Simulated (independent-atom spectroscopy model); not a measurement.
**La3InN: spectra and optical constants from atomic data**

Aim: from the formula and density of La3InN, work out its electron mean free paths, its fluorescence spectrum, its attenuation of X-rays and its core-loss edges.

Method: independent atoms, textbook formulas over atomic cross sections; no chemical shifts or fine structure; level and line energies, yields and scattering factors come from tables; computed with independent-atom spectroscopy model, version 2.

### 1 What is given

| Item | Value |
| --- | --- |
| formula | La3InN |
| density | 6.72 g/cm³ (from a deposited cell) |
| molar mass | 545.54 g/mol |
| atoms per volume | 37.1 per nm³ |

```
element  atoms (%)  mass (%)
     La       60.0      76.4
     In       20.0      21.0
      N       20.0       2.6
```

### 2 How far electrons travel

Model: electron mean free paths: inelastic by TPP-2M with the stated gap parameter, elastic and transport from Dirac partial-wave cross sections of free atoms, attenuation length as the inelastic path times 1 - 0.738 albedo.

Input values:

```json
{
  "elements": ["La", "In", "N"],
  "counts": [3, 1, 1],
  "density": 6.72,
  "electron_energy": [100.0, 107.0, 700.0, 1000.0, 1400.0, 3000.0, 3790.0, 5000.0],
  "valence_electrons": 35,
  "tpp_gap_parameter": 0.0
}
```

Units: density in g/cm³, electron_energy in eV, tpp_gap_parameter in eV.

Values from the result record (blanks as "-"):

```text
{
  "status": "converged",
  "inelastic [nm]": [0.50503, 0.51499, 1.5112, 1.9682, 2.5464, 4.6663, 5.6466, 7.0957],
  "elastic [nm]": [0.27389, 0.2842, 0.72422, 0.87144, 1.0444, 1.601, 1.8403, 2.1702],
  "transport [nm]": [1.2197, 1.2517, 3.6534, 5.3198, 7.8799, 20.912, 28.976, 42.648],
  "albedo": [0.29282, 0.2915, 0.2926, 0.27007, 0.24423, 0.18244, 0.16309, 0.14265],
  "attenuation_length [nm]": [0.39589, 0.40421, 1.1849, 1.576, 2.0875, 4.0381, 4.9669, 6.3487],
  "plasmon_energy [eV]": 18.909
}
```

```csv
energy (eV),inelastic (nm),elastic (nm),transport (nm),3 × attenuation length (nm)
100.0,0.505,0.274,1.22,1.19
107.0,0.515,0.284,1.25,1.21
700.0,1.51,0.724,3.65,3.55
1000,1.97,0.871,5.32,4.73
1400,2.55,1.04,7.88,6.26
3000,4.67,1.60,20.9,12.1
3790,5.65,1.84,29.0,14.9
5000,7.10,2.17,42.6,19.0
```

### 3 X-ray fluorescence of a thick sample

Model: primary fluorescence of a thick sample under monochromatic X-rays (Sherman equation, cascade cross sections of xraylib); no secondary enhancement or detector response; lines over 1 keV and 0.3 percent, close pairs merged; depth is the 1/e depth of the way in and out.

Input values:

```json
{
  "elements": ["La", "In", "N"],
  "counts": [3, 1, 1],
  "density": 6.72,
  "photon_energy": 15.0,
  "incidence_angle": 45,
  "take_off_angle": 45
}
```

Units: density in g/cm³, photon_energy in keV, incidence_angle in degrees, take_off_angle in degrees.

Values from the result record (blanks as "-"):

```text
{
  "status": "converged",
  "line_element": ["In", "In", "In", "In", "In", "La", "In", "La", "La", "La", "La", "La", "La", "La", "La", "La"],
  "line_name": ["La1+2", "Lb1", "Lb3+4", "Lb2+15", "Lg1", "Ll", "Lg2+3", "Ln", "La1+2", "Lb1", "Lb4", "Lb3", "Lb6", "Lb2+15", "Lg1", "Lg2+3"],
  "line_energy [keV]": [3.2862, 3.4872, 3.5588, 3.7139, 3.9218, 4.1214, 4.1601, 4.5293, 4.6493, 5.0421, 5.0619, 5.1429, 5.2123, 5.3838, 5.7917, 6.0693],
  "line_intensity [% of strongest]": [9.0716, 4.356, 2.1312, 1.3141, 0.49642, 3.1369, 0.40485, 1.5075, 100.0, 68.974, 13.738, 21.818, 1.136, 22.47, 8.6165, 5.3737],
  "line_depth [um]": [1.4516, 1.6613, 1.739, 1.9126, 1.6876, 1.6877, 1.7238, 1.974, 2.0911, 2.494, 2.5156, 2.6046, 2.6816, 2.8754, 1.8658, 1.6609]
}
```

Spectrum (XRF); heights are relative areas.

```
 In Lα1+2 3.286      9.07 ###
   In Lβ1 3.487      4.36 #
 In Lβ3+4 3.559      2.13 #
In Lβ2+15 3.714      1.31 
   In Lγ1 3.922     0.496 
    La Lℓ 4.121      3.14 #
 In Lγ2+3 4.160     0.405 
    La Lη 4.529      1.51 
 La Lα1+2 4.649       100 ################################
   La Lβ1 5.042      69.0 ######################
   La Lβ4 5.062      13.7 ####
   La Lβ3 5.143      21.8 #######
   La Lβ6 5.212      1.14 
La Lβ2+15 5.384      22.5 #######
   La Lγ1 5.792      8.62 ###
 La Lγ2+3 6.069      5.37 ##
```
(% of the strongest)

### 4 Attenuation of hard X-rays

Model: mass attenuation by the mixture rule over the Elam, Ravel and Sieber tables (photoabsorption, coherent and incoherent scattering); narrow-beam half-value layer.

Input values:

```json
{
  "elements": ["La", "In", "N"],
  "counts": [3, 1, 1],
  "density": 6.72,
  "photon_energy": [5, 10, 15, 50, 57.3, 140.5, 249.0, 300, 661.7, 678.0]
}
```

Units: density in g/cm³, photon_energy in keV.

Values from the result record (blanks as "-"):

```text
{
  "status": "converged",
  "mass_attenuation [cm^2/g]": [368.96, 178.19, 60.809, 13.229, 9.24, 0.88706, 0.2555, 0.18649, 0.078297, 0.07685],
  "half_value_layer [mm]": [0.0027956, 0.0057887, 0.016962, 0.077969, 0.11163, 1.1628, 4.037, 5.531, 13.174, 13.422],
  "photo_share [%]": [98.656, 98.38, 96.818, 96.502, 95.719, 81.381, 56.051, 45.906, 14.613, 14.076],
  "coherent_share [%]": [1.3336, 1.5861, 3.0557, 2.673, 3.0854, 6.8404, 8.3178, 8.0128, 4.135, 4.0166],
  "incoherent_share [%]": [0.010185, 0.034304, 0.12605, 0.82487, 1.1953, 11.779, 35.631, 46.081, 81.252, 81.907]
}
```

Linear coefficient and transmission through 1 mm:

```
energy (keV)  μ/ρ (cm²/g)  μ (1/cm)  half-value layer (mm)  through 1 mm
       5.000          369      2480                0.00280       < 1e-13
       10.00          178      1200                0.00579       < 1e-13
       15.00         60.8       409                 0.0170       < 1e-13
       50.00         13.2      88.9                 0.0780       1.4e-04
       57.30         9.24      62.1                  0.112        0.0020
       140.5        0.887      5.96                   1.16          0.55
       249.0        0.256      1.72                   4.04          0.84
       300.0        0.186      1.25                   5.53          0.88
       661.7       0.0783     0.526                   13.2          0.95
       678.0       0.0768     0.516                   13.4          0.95
```

### 5 Energy-loss signals

Model: core-loss signal of a thin specimen = atoms x partial cross section (first Born, Dirac-Hartree-Slater continuum), each subshell from its own tabulated edge; single scattering, no white lines; K, p, d and f edges from 35 to 3200 eV, the lower partner alone where a pair is split widely.

Input values:

```json
{
  "elements": ["La", "In", "N"],
  "counts": [3, 1, 1],
  "density": 6.72,
  "beam_energy": 200,
  "collection_angle": 10,
  "window": 200
}
```

Units: density in g/cm³, beam_energy in keV, collection_angle in mrad, window in eV.

Values from the result record (blanks as "-"):

```text
{
  "status": "converged",
  "edge_element": ["In", "La", "La", "N", "In", "In", "La", "La"],
  "edge_name": ["N23", "N45", "N23", "K", "M45", "M23", "M45", "M3"],
  "edge_energy [eV]": [73.5, 102.5, 196.0, 401.6, 443.9, 665.3, 836.0, 1128.0],
  "edge_cross_section [b]": [29052.0, 34766.0, 6877.5, 3598.8, 18516.0, 1788.7, 5238.9, 407.48],
  "edge_signal [% of strongest]": [27.855, 100.0, 19.782, 3.4505, 17.753, 1.715, 15.069, 1.1721]
}
```

Spectrum (EELS); heights are relative areas.

```
In N23 73.50      27.9 ########################
La N45 102.5       100 ################################
La N23 196.0      19.8 ######################
   N K 401.6      3.45 ###########
In M45 443.9      17.8 #####################
In M23 665.3      1.71 #######
La M45 836.0      15.1 ####################
  La M3 1128      1.17 ####
```
(bars on a logarithmic scale, % of the strongest)

### 6 What came out

| quantity | value |
| --- | --- |
| inelastic path at 1000 eV | 1.97 nm |
| attenuation length there | 1.58 nm |
| free-electron plasmon energy | 18.9 eV |
| strongest fluorescence line | La Lα1+2, 4.649 keV |
| depth of that line | 2.09 μm |
| half-value layer at 5.000 and 678.0 keV | 0.00280 and 13.4 mm |
| strongest loss edge | La N45, 102.5 eV |

What this shows: Three attenuation lengths at 1000 eV make 4.7 nm, the depth that gives 95 % of the signal at normal exit. Above that the inelastic path grows about as energy to the power 0.80. With the gap parameter at zero the paths are too short if the compound is an insulator. The strongest feature of the fluorescence is La Lα1+2 at 4.649 keV. With 60 % of the atoms, La carries 93 % of the listed signal. N shows nothing within the model's range and threshold. Absorption leads at 249.0 keV and Compton scattering from 300.0 keV on. In the loss spectrum the strongest is La N45 at 102.5 eV; La gives 73 % of the summed signal with 60 % of the atoms. Giant resonances, which reshape such edges, are outside the model. These are estimates from free-atom data; close to edges a real sample differs.
